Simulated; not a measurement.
# C2H3BClF: trial inputs and their diagnosis

3 inputs were typed for C2H3BClF. Each is run as it stands; the log then has to tell whether the result can be used.

Method: the settings change from run to run; program: unnamed code, Gaussian basis.

## 1. The relaxed structure

The structure was relaxed beforehand with PBE0-D4 in a triple-zeta def2 set.

SMILES `C=C(F)BCl`, 8 atoms, charge 0, spin multiplicity 1.

Atoms are counted from 1 here; the program's logs count them from 0.

Bond lengths: C1–C2 1.332 Å, C1–H6 1.084 Å, C1–H7 1.081 Å, C2–F3 1.344 Å, C2–B4 1.540 Å, B4–Cl5 1.735 Å, B4–H8 1.190 Å. Angles: C2–C1–H6 122.1°, C2–C1–H7 119.0°, H6–C1–H7 118.9°, C1–C2–F3 118.9°, C1–C2–B4 122.4°, F3–C2–B4 118.7°, C2–B4–Cl5 121.0°, C2–B4–H8 119.9°, Cl5–B4–H8 119.1°.

Coordinates:

```mol
C2H3BClF
  3D, bonds by distance, orders not assigned

  8  7  0  0  0  0  0  0  0  0999 V2000
    0.8807    0.7519    0.6343 C   0  0
    0.0182   -0.2393    0.4141 C   0  0
   -0.2256   -1.1196    1.4003 F   0  0
   -0.7115   -0.4150   -0.9308 B   0  0
   -1.8278   -1.7195   -1.1794 Cl  0  0
    1.3919    0.8713    1.5829 H   0  0
    1.0780    1.4608   -0.1581 H   0  0
   -0.5117    0.3522   -1.8188 H   0  0
  1  2  8  0
  2  3  8  0
  2  4  8  0
  4  5  8  0
  1  6  8  0
  1  7  8  0
  4  8  8  0
M  END
```

## 2. Attempt 1

Contents of in.yaml:

```yaml
crystal:
  periodic: [false, false, false]
  atoms:
    - {symbol: C, position_ang: [0.871161, 0.456180, 0.555728]}
    - {symbol: C, position_ang: [0.022620, -0.127712, 0.385985]}
    - {symbol: F, position_ang: [-0.209573, -0.438936, 0.808019]}
    - {symbol: B, position_ang: [-0.412434, -0.294826, -0.347827]}
    - {symbol: Cl, position_ang: [-1.264746, -1.140712, -0.838296]}
    - {symbol: H, position_ang: [0.828348, 0.572822, 0.849564]}
    - {symbol: H, position_ang: [0.725705, 0.992050, -0.226352]}
    - {symbol: H, position_ang: [-0.470989, 0.156742, -1.058915]}
basis:
  gaussian: {orbitals: cc-pVDZ, fitting: {mean_field: cc-pVTZ-jkfit}}
hamiltonian: {xc: {name: wB97}}
output: {forces: true}
```

Launch:

```bash
> dft run in.yaml --threads 2 --pin off --events-out ev --progress --plain --max-ram 4352MiB
```

Log, shortened:

```text
Functional definition: wB97
  name "wB97"
  cite "Chai & Head-Gordon, J. Chem. Phys. 128, 084106 (2008) doi:10.1063/1.2834918"
  cite "Becke, J. Chem. Phys. 107, 8554 (1997) doi:10.1063/1.475007"
[...]
  # The coefficients of nought are those of the uniform gas.
[...]
      + integral(e_c_pw_opposite_spin*poly(b97_u_opposite, 1, cos1, cos2, cos3, cos4))
527 factors; integrals over basis functions are off by at most 8.7e-2 eV
527 factors; integrals over basis functions are off by at most 7.6e-7 eV
[...]
mean field -17790.35496769 eV, -653.7834863267 hartree, gradient 4.8e-5 eV, S^2 0.000000; 0 other end points of the search recorded, 0 dependent functions left out
[...]
reference -17790.35496056 eV, -653.7834860648 hartree; 23, 23 occupied and 66, 66 virtual orbitals, 527 factors
Total energy: -17790.35496056 eV, -653.7834860648 hartree
Atom 0 at     0.871161     0.456180     0.555728 Å, force   108.988048  -165.918166  -497.209686 eV/Å
Atom 1 at     0.022620    -0.127712     0.385985 Å, force   333.714157   371.514777  -430.153769 eV/Å
Atom 2 at    -0.209573    -0.438936     0.808019 Å, force  -307.719299  -391.213156   544.679705 eV/Å
Atom 3 at    -0.412434    -0.294826    -0.347827 Å, force   -44.613989    -8.141565   -89.260023 eV/Å
Atom 4 at    -1.264746    -1.140712    -0.838296 Å, force   -26.125891   -29.825866   -14.501563 eV/Å
Atom 5 at     0.828348     0.572822     0.849564 Å, force   -66.741792   201.666755   505.510512 eV/Å
Atom 6 at     0.725705     0.992050    -0.226352 Å, force     3.334088     5.357665    -3.561401 eV/Å
Atom 7 at    -0.470989     0.156742    -1.058915 Å, force    -0.835323    16.559557   -15.503775 eV/Å
Dipole moment:    -0.627927    -0.186196     0.368148 e Å
```

Run time: 1.6 s. Hardware: 2 threads of AMD EPYC 9R45, shared host.

What is wrong: The run converged, but a converged run isn't a right one. The geometry is squeezed well below its size. The shortest distance is 0.32 Å (C1–H6), against 1.08 Å in the relaxed molecule. Its coordinates are also moved off the relaxed structure. Its energy is no property of the relaxed molecule. Cure: use the relaxed coordinates.

## 3. Attempt 2

Contents of in.yaml:

```yaml
crystal:
  periodic: [false, false, false]
  atoms:
    - {symbol: C, position_ang: [0.880675, 0.751894, 0.634346]}
    - {symbol: C, position_ang: [0.018208, -0.239264, 0.414108]}
    - {symbol: F, position_ang: [-0.225646, -1.119556, 1.400260]}
    - {symbol: B, position_ang: [-0.711457, -0.414961, -0.930847]}
    - {symbol: Cl, position_ang: [-1.827751, -1.719527, -1.179442]}
    - {symbol: H, position_ang: [1.391928, 0.871281, 1.582868]}
    - {symbol: H, position_ang: [1.077953, 1.460848, -0.158068]}
    - {symbol: H, position_ang: [-0.511711, 0.352186, -1.818824]}
basis:
  gaussian: {orbitals: def2-SVP, point_charges: [{charge: 2.00, position_ang: [4.295, -0.970, 0.359]}]}
hamiltonian: {xc: {name: PBE1PBE}}
output: {forces: true}
```

Same command.

Log:

```text
Error: YAML parse error: error: line 14 column 19: hamiltonian.xc: no functional is named "PBE1PBE"; the names, which are not case-sensitive, are SVWN5, SPW92, PBE, PBE0, PBEsol, revPBE, revPBE0, RPBE, rPW86-PBE, HSE06, wPBEh, LC-wPBE, HISS, HF, BLYP, B3LYP, B3LYP5, BHLYP, CAM-B3LYP, r2SCAN, r2SCANh, r2SCAN0, r2SCAN50, B97, wB97, wB97X, wB97X-V, B97M-V, wB97M-V, B2PLYP, B2GP-PLYP, PBE0-DH, PBE-QIDH
  --> <input>:14:19
   |
12 | basis:
13 |   gaussian: {orbitals: def2-SVP, point_charges: [{charge: 2.00, position_ang: [4.29…
14 | hamiltonian: {xc: {name: PBE1PBE}}
   |                   ^ hamiltonian.xc: no functional is named "PBE1PBE"; the names, which are not case-sensitive, are SVWN5, SPW92, PBE, PBE0, PBEsol, revPBE, revPBE0, RPBE, rPW86-PBE, HSE06, wPBEh, LC-wPBE, HISS, HF, BLYP, B3LYP, B3LYP5, BHLYP, CAM-B3LYP, r2SCAN, r2SCANh, r2SCAN0, r2SCAN50, B97, wB97, wB97X, wB97X-V, B97M-V, wB97M-V, B2PLYP, B2GP-PLYP, PBE0-DH, PBE-QIDH
15 | output: {forces: true}
   |
```

Wall time 0.05 s (2 threads of AMD EPYC 9R45, shared host).

What is wrong: The program refused the input. The method's name isn't one that the program takes here. 

## 4. Attempt 3

Contents of in.yaml:

```yaml
crystal:
  periodic: [false, false, false]
  atoms:
    - {symbol: C, position_ang: [0.880675, 0.751894, 0.634346]}
    - {symbol: C, position_ang: [0.018208, -0.239264, 0.414108]}
    - {symbol: F, position_ang: [-0.225646, -1.119556, 1.400260]}
    - {symbol: B, position_ang: [-0.711457, -0.414961, -0.930847]}
    - {symbol: Cl, position_ang: [-1.827751, -1.719527, -1.179442]}
    - {symbol: H, position_ang: [1.391928, 0.871281, 1.582868]}
    - {symbol: H, position_ang: [1.077953, 1.460848, -0.158068]}
    - {symbol: H, position_ang: [-0.511711, 0.352186, -1.818824]}
basis:
  gaussian: {orbitals: STO-3G}
hamiltonian: {xc: {name: wB97X}}
scf: {max_iter: 3}
```

Same command.

Log:

```text
Error: invalid value for `basis.gaussian`: such a run doesn't read scf.max_iter; remove what it names
```

It took 0.05 s on 2 threads of AMD EPYC 9R45, shared host.

What is wrong: The program refused the input. The input holds a key that doesn't belong there. To mend it, remove the key, or spell it as the input reference has it.

## 5. How the tries ended

```
attempt             level      ended                                                    cause    time
      1      wB97/cc-pVDZ  converged             the geometry is squeezed well below its size   1.6 s
      2  PBE1PBE/def2-SVP    refused  the method's name isn't one that the program takes here  0.05 s
      3      wB97X/STO-3G    refused          the input holds a key that doesn't belong there  0.05 s
```

**Reading.** 1 converged, 2 refused. A refusal costs next to no computing time. The dangerous case is the input that converges on a wrong geometry, charge, spin, basis or grid: often only a look at the input shows it.
